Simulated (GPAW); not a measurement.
# KPbO3 (Pm-3m) in GPAW: further runs, part 2 of 2

GPAW 26.7.0. The steps go on from the part before.

## Step 4: Equation of state, LDA

The input, run.py:

```python
from ase import Atoms
from ase.eos import EquationOfState
from ase.io import Trajectory
from ase.units import GPa
from gpaw import GPAW, PW

atoms = Atoms(['Pb', 'K', 'O', 'O', 'O'],
              cell=[[4.360784, 0.0, 0.0],
                    [0.0, 4.360784, 0.0],
                    [0.0, 0.0, 4.360784]],
              scaled_positions=[[0.5, 0.5, 0.5],
                                [0.0, 0.0, 0.0],
                                [0.0, 0.5, 0.5],
                                [0.5, 0.0, 0.5],
                                [0.5, 0.5, 0.0]],
              pbc=True)

traj = Trajectory('eos.traj', 'w')
volumes, energies = [], []
for x in [0.94, 0.96, 0.98, 1.0, 1.02, 1.04, 1.06]:
    a = atoms.copy()
    a.set_cell(atoms.cell * x**(1 / 3), scale_atoms=True)
    calc = GPAW(mode=PW(800),
                xc='LDA',
                kpts={'size': (6, 6, 6), 'gamma': True},
                occupations={'name': 'fermi-dirac', 'width': 0.05},
                nbands=35,
                convergence={'density': 1e-05, 'energy': 1e-05},
                maxiter=150,
                txt=f'eos-{x:.2f}.txt')
    a.calc = calc
    energies.append(a.get_potential_energy(force_consistent=True))
    volumes.append(a.get_volume())
    p = -a.get_stress()[:3].mean() / GPa
    calc.write(f'eos-{x:.2f}.gpw')
    traj.write(a)
    print(f'{x:.2f} {volumes[-1]:10.4f} A^3 {energies[-1]:14.6f} eV {p:9.3f} GPa', flush=True)

v0, e0, B = EquationOfState(volumes, energies, eos='birchmurnaghan').fit()
print(f'V0 = {v0:.4f} A^3, E0 = {e0:.6f} eV, B0 = {B / GPa:.2f} GPa')
```

Potentials or basis: the program's PAW data sets (release 1.2.1) made for this functional, pw.

On the command line:

```console
OMP_NUM_THREADS=1 python run.py
```

Standard output:

```text
__  _  _
 | _ |_)|_||  |
 |__||  | ||/\| - 26.7.0

Input parameters:
  mode=PW(ecut=800.0),
  convergence={'density': 1e-05, 'energy': 1e-05},
  kpts=MonkhorstPack(size=(6, 6, 6), gamma=True),
  maxiter=150,
  nbands=35,
  occupations=Occupations(name='fermi-dirac', width=0.05),
  xc=XC(name='LDA')

Diagonalizing LCAO Hamiltonian
Converting LCAO to pw mode
    .---------.
   /|         |
  / |         |
 *  |         |
 |O |  Pb     |
 |  .---------.
 | /  O      /
 |/    O    /
 K---------*

Atoms  # Å, Bohr magnetons
|   | symbol |        x |        y |        z |    initial magnetic moments |
|---|--------|----------|----------|----------|-----------------------------|
| 0 |     Pb | 2.135882 | 2.135882 | 2.135882 | ( 0.0000,  0.0000,  0.0000) |
| 1 |      K | 0.000000 | 0.000000 | 0.000000 | ( 0.0000,  0.0000,  0.0000) |
| 2 |      O | 0.000000 | 2.135882 | 2.135882 | ( 0.0000,  0.0000,  0.0000) |
| 3 |      O | 2.135882 | 0.000000 | 2.135882 | ( 0.0000,  0.0000,  0.0000) |
| 4 |      O | 2.135882 | 2.135882 | 0.000000 | ( 0.0000,  0.0000,  0.0000) |

Unit cell  # Å
| periodic |        x |        y |        z |  lengths |    angles |
|----------|----------|----------|----------|----------|-----------|
|      yes | 4.271763 | 0.000000 | 0.000000 | 4.271763 | 90.000000 |
|      yes | 0.000000 | 4.271763 | 0.000000 | 4.271763 | 90.000000 |
|      yes | 0.000000 | 0.000000 | 4.271763 | 4.271763 | 90.000000 |

Number of symmetries: 48
Symmetry operations  # r_c * U_cc + t_c -> r_c
|    | kind |            matrix            |
|----|------|------------------------------|
|  0 |  E   |  1, 0, 0,  0, 1, 0,  0, 0, 1 |
|  1 |  σ   |  1, 0, 0,  0, 1, 0,  0, 0,-1 |
|  2 |  σ   |  1, 0, 0,  0, 0, 1,  0, 1, 0 |
|  3 |  C4  |  1, 0, 0,  0, 0, 1,  0,-1, 0 |
|  4 |  C4  |  1, 0, 0,  0, 0,-1,  0, 1, 0 |
|  5 |  σ   |  1, 0, 0,  0, 0,-1,  0,-1, 0 |
|  6 |  σ   |  1, 0, 0,  0,-1, 0,  0, 0, 1 |
|  7 |  C2  |  1, 0, 0,  0,-1, 0,  0, 0,-1 |
|  8 |  σ   |  0, 1, 0,  1, 0, 0,  0, 0, 1 |
|  9 |  C2  |  0, 1, 0,  1, 0, 0,  0, 0,-1 |
| 10 |  C3  |  0, 1, 0,  0, 0, 1,  1, 0, 0 |
| 11 |  S6  |  0, 1, 0,  0, 0, 1, -1, 0, 0 |
| 12 |  S6  |  0, 1, 0,  0, 0,-1,  1, 0, 0 |
| 13 |  C3  |  0, 1, 0,  0, 0,-1, -1, 0, 0 |
| 14 |  C4  |  0, 1, 0, -1, 0, 0,  0, 0, 1 |
| 15 |  S4  |  0, 1, 0, -1, 0, 0,  0, 0,-1 |
| 16 |  C3  |  0, 0, 1,  1, 0, 0,  0, 1, 0 |
| 17 |  S6  |  0, 0, 1,  1, 0, 0,  0,-1, 0 |
| 18 |  σ   |  0, 0, 1,  0, 1, 0,  1, 0, 0 |
| 19 |  C4  |  0, 0, 1,  0, 1, 0, -1, 0, 0 |
| 20 |  C2  |  0, 0, 1,  0,-1, 0,  1, 0, 0 |
| 21 |  S4  |  0, 0, 1,  0,-1, 0, -1, 0, 0 |
| 22 |  S6  |  0, 0, 1, -1, 0, 0,  0, 1, 0 |
| 23 |  C3  |  0, 0, 1, -1, 0, 0,  0,-1, 0 |
| 24 |  S6  |  0, 0,-1,  1, 0, 0,  0, 1, 0 |
| 25 |  C3  |  0, 0,-1,  1, 0, 0,  0,-1, 0 |
| 26 |  C4  |  0, 0,-1,  0, 1, 0,  1, 0, 0 |
| 27 |  σ   |  0, 0,-1,  0, 1, 0, -1, 0, 0 |
| 28 |  S4  |  0, 0,-1,  0,-1, 0,  1, 0, 0 |
| 29 |  C2  |  0, 0,-1,  0,-1, 0, -1, 0, 0 |
| 30 |  C3  |  0, 0,-1, -1, 0, 0,  0, 1, 0 |
| 31 |  S6  |  0, 0,-1, -1, 0, 0,  0,-1, 0 |
| 32 |  C4  |  0,-1, 0,  1, 0, 0,  0, 0, 1 |
| 33 |  S4  |  0,-1, 0,  1, 0, 0,  0, 0,-1 |
| 34 |  S6  |  0,-1, 0,  0, 0, 1,  1, 0, 0 |
| 35 |  C3  |  0,-1, 0,  0, 0, 1, -1, 0, 0 |
| 36 |  C3  |  0,-1, 0,  0, 0,-1,  1, 0, 0 |
| 37 |  S6  |  0,-1, 0,  0, 0,-1, -1, 0, 0 |
| 38 |  σ   |  0,-1, 0, -1, 0, 0,  0, 0, 1 |
| 39 |  C2  |  0,-1, 0, -1, 0, 0,  0, 0,-1 |
| 40 |  σ   | -1, 0, 0,  0, 1, 0,  0, 0, 1 |
| 41 |  C2  | -1, 0, 0,  0, 1, 0,  0, 0,-1 |
| 42 |  C2  | -1, 0, 0,  0, 0, 1,  0, 1, 0 |
| 43 |  S4  | -1, 0, 0,  0, 0, 1,  0,-1, 0 |
| 44 |  S4  | -1, 0, 0,  0, 0,-1,  0, 1, 0 |
| 45 |  C2  | -1, 0, 0,  0, 0,-1,  0,-1, 0 |
| 46 |  C2  | -1, 0, 0,  0,-1, 0,  0, 0, 1 |
| 47 |  i   | -1, 0, 0,  0,-1, 0,  0, 0,-1 |

BZ-sampling:
  Number of BZ points: 216
  Number of IBZ points: 20

  Monkhorst-Pack size: [6, 6, 6]
  Monkhorst-Pack shift: [0.08333333333333333, 0.08333333333333333, 0.08333333333333333]

K-points  # in reciprocal-cell coordinates
|     |                                coordinates |     weight |
|-----|--------------------------------------------|------------|
|   0 | (  0.00000000,   0.00000000,   0.00000000) | 0.00462963 |
|   1 | (  0.16666667,   0.00000000,   0.00000000) | 0.02777778 |
|   2 | (  0.16666667,   0.16666667,   0.00000000) | 0.05555556 |
|   3 | (  0.16666667,   0.16666667,   0.16666667) | 0.03703704 |
|   4 | (  0.33333333,   0.00000000,   0.00000000) | 0.02777778 |
|   5 | (  0.33333333,   0.16666667,   0.00000000) | 0.11111111 |
|   6 | (  0.33333333,   0.16666667,   0.16666667) | 0.11111111 |
|   7 | (  0.33333333,   0.33333333,   0.00000000) | 0.05555556 |
|   8 | (  0.33333333,   0.33333333,   0.16666667) | 0.11111111 |
|   9 | (  0.33333333,   0.33333333,   0.33333333) | 0.03703704 |
| ... |                                            |            |
|  19 | (  0.50000000,   0.50000000,   0.50000000) | 0.00462963 |

Plane wave coefficients: 4032
Cutoff: 800.0 eV

Spin-components: 1 (collinear spins)
Bands:           35
Projectors:      26
Spin-degeneracy: 2
Datatype:        complex128

Parallelization:
  kpt:    1
  domain: 1
  band:   1

Density:
  Valence electrons: 41.0
  Components: 1
  Grid points: [28 28 28]
  Charge: 0.0  # |e|

Potential:
  Grid points: [28 28 28]

species:
  Pb:
    name:    Lead
    Z:       82.0
    valence: 14
    core:    68
    charge:  0.0  # [|e|]
    compensation charges:
      type: gauss
      rc: 0.38  # [Å]
      lmax: 2
    cutoffs:
      filter: 2.36  # [Å]
      core: 2.43  # [Å]
    projectors
    | kind |    occ | energy [eV] | rcut [Å] |
    |------|--------|-------------|----------|
    |   6s |  2.000 |     -12.249 |    1.259 |
    |   6p |  2.000 |      -3.713 |    1.275 |
    |   5d | 10.000 |     -21.326 |    1.217 |
    |    s |        |      14.962 |    1.259 |
    |    p |        |      23.498 |    1.275 |
    |    d |        |       5.885 |    1.217 |

    Using partial waves for Pb as LCAO basis

  K:
    name:    Potassium
    Z:       19.0
    valence: 9
    core:    10
    charge:  0.0  # [|e|]
    compensation charges:
      type: gauss
      rc: 0.35  # [Å]
      lmax: 2
    cutoffs:
      filter: 1.91  # [Å]
      core: 1.27  # [Å]
    projectors
    | kind |    occ | energy [eV] | rcut [Å] |
    |------|--------|-------------|----------|
    |   3s |  2.000 |     -35.177 |    1.122 |
    |   4s |  1.000 |      -2.428 |    1.122 |
    |   3p |  6.000 |     -18.839 |    1.106 |
    |    p |        |       8.373 |    1.106 |
    |    d |        |       0.000 |    0.937 |

    Using partial waves for K as LCAO basis

  O:
    name:    Oxygen
    Z:       8.0
    valence: 6
    core:    2
    charge:  0.0  # [|e|]
    compensation charges:
      type: gauss
      rc: 0.21  # [Å]
      lmax: 2
    cutoffs:
      filter: 1.17  # [Å]
      core: 0.83  # [Å]
    projectors
    | kind |    occ | energy [eV] | rcut [Å] |
    |------|--------|-------------|----------|
    |   2s |  2.000 |     -23.752 |    0.688 |
    |   2p |  4.000 |      -9.195 |    0.598 |
    |    s |        |       3.459 |    0.688 |
    |    p |        |      18.016 |    0.598 |
    |    d |        |       0.000 |    0.619 |

    Using partial waves for O as LCAO basis

Reference energy: -589395.327821  # eV

eigensolver:
  PPCG
  Converge bands: occupied
  niter=2

density mixing:
  MSR1-Mixer
  Pratt-step length: 0.05
  Maximum mixing coefficient: 0.75
  Old densities: 10
  SVD Regularization: 0.005
  Good broyden scale: 1.0
  Trust region scale: 1.0
  Backstep threshold: 4.0
  History deletion threshold: 6.0
  Fourier metric: weight=20.0, sigma=0.015

occupation numbers:
  Fermi-Dirac:
    width: 0.0500  # eV

poisson solver:
  ecut: 6400.0  # eV

xc functional:
  name: None

convergence criteria:
[... 6 lines left out ...]
|iter     | |      energy | eigst |  dens |
|---------|-|-------------|-------|-------|
|iter:   1| |  -30.618361 | +0.28 |       |
|iter:   2| |  -29.858371 | -1.38 | -1.00 |
|iter:   3| |  -27.926976 | -1.10 | -1.06 |
|iter:   4| |  -27.870395 | -2.74 | -1.53 |
|iter:   5| |  -27.866003 | -3.59 | -1.85 |
|iter:   6| |  -27.866203 | -4.96 | -2.77 |
|iter:   7| |  -27.866248c| -5.69 | -3.25 |
|iter:   8| |  -27.866251c| -6.82 | -4.02 |
|iter:   9| |  -27.866251c| -8.01c| -4.66 |
|iter:  10| |  -27.866251c| -8.67c| -5.16c|

Converged in 10 steps
Energy contributions relative to reference atoms: (reference = -589395.327821)

Energy contributions:
  Kinetic:          32.851880
  Coulomb:         -29.284277
  Zero:             -0.416501
  External:          0.000000
  Xc:              -30.993751
  Entropy:          -0.047205
  Spinorbit:         0.000000
  ----------------------------
  Free energy:     -27.889853
  Extrapolated:    -27.866251

dipole moment: (-27.508295, -27.508295, -27.508295)  # |e|*Ang

Fermi level: 2.852
Eigenvalues  # (at kpt = [0.000, 0.000, 0.000])
| band index |      eig [eV] | occ [0-2] |
|------------|---------------|-----------|
|          0 |       -23.859 |     2.000 |
|        ... |               |           |
|         14 |        -1.284 |     2.000 |
|         15 |         1.491 |     2.000 |
|         16 |         2.284 |     2.000 |
|         17 |         2.284 |     2.000 |
|         18 |         2.284 |     2.000 |
|         19 |         2.299 |     2.000 |
[... 8 lines left out ...]
|         28 |        14.957 |     0.000 |
|         29 |        14.957 |     0.000 |
|        ... |               |           |
|         34 |        21.203 |     0.000 |

No gap
No difference between direct/indirect transitions

Stress tensor  # eV/Ang^3
|         x |         y |        z |
|-----------|-----------|----------|
|  0.028175 | -0.000000 | 0.000000 |
| -0.000000 |  0.028175 | 0.000000 |
|  0.000000 |  0.000000 | 0.028175 |

# Writing to eos-0.94.gpw (mode='')
```

Wall time 5.3 min (1 thread of Arm Neoverse V2, shared host); peak memory 0.46 GiB.

Results:

* Equilibrium volume: 14.76 Å³/atom (rough: see the caveat)
* Bulk modulus: 91 GPa (rough)

Energy against volume, from the lowest point:
| volume (Å³/atom) | energy (meV/atom) |
| --- | --- |
| 15.590 | 0.00 |
| 15.922 | 10.69 |
| 16.254 | 24.17 |
| 16.585 | 40.13 |
| 16.917 | 58.32 |
| 17.249 | 78.43 |
| 17.580 | 100.30 |

Caveat: the minimum lies near or beyond the end of the volumes run.

## Step 5: Overview

| task | level | potentials or basis | band path | band points | pressure (GPa) |
| --- | --- | --- | --- | --- | --- |
| band structure | PBEsol | PAW data sets generated in the run's folder for this functional, pw | GXMGRX,MR | 100 | -5.0 |
| band structure | LDA | the program's PAW data sets (release 1.2.1) made for this functional, pw | GXMGRX,MR | 100 | -8.4 |
| equation of state | LDA | the program's PAW data sets (release 1.2.1) made for this functional, pw | - | - | - |

Alike in all rows: no spin polarisation; cell as given; k mesh 6 × 6 × 6; cutoff (eV) 800; smearing fermi-dirac 0.05 eV.

Caveats: spin-orbit coupling is left out, which moves the levels of the heavy elements (some runs); an odd number of electrons without spin polarisation forces a metal (some runs); a magnetic or distorted state may lie lower (some runs); the minimum lies near or beyond the end of the volumes run (some runs).

Absolute energies hang on the potentials; compare differences alone.
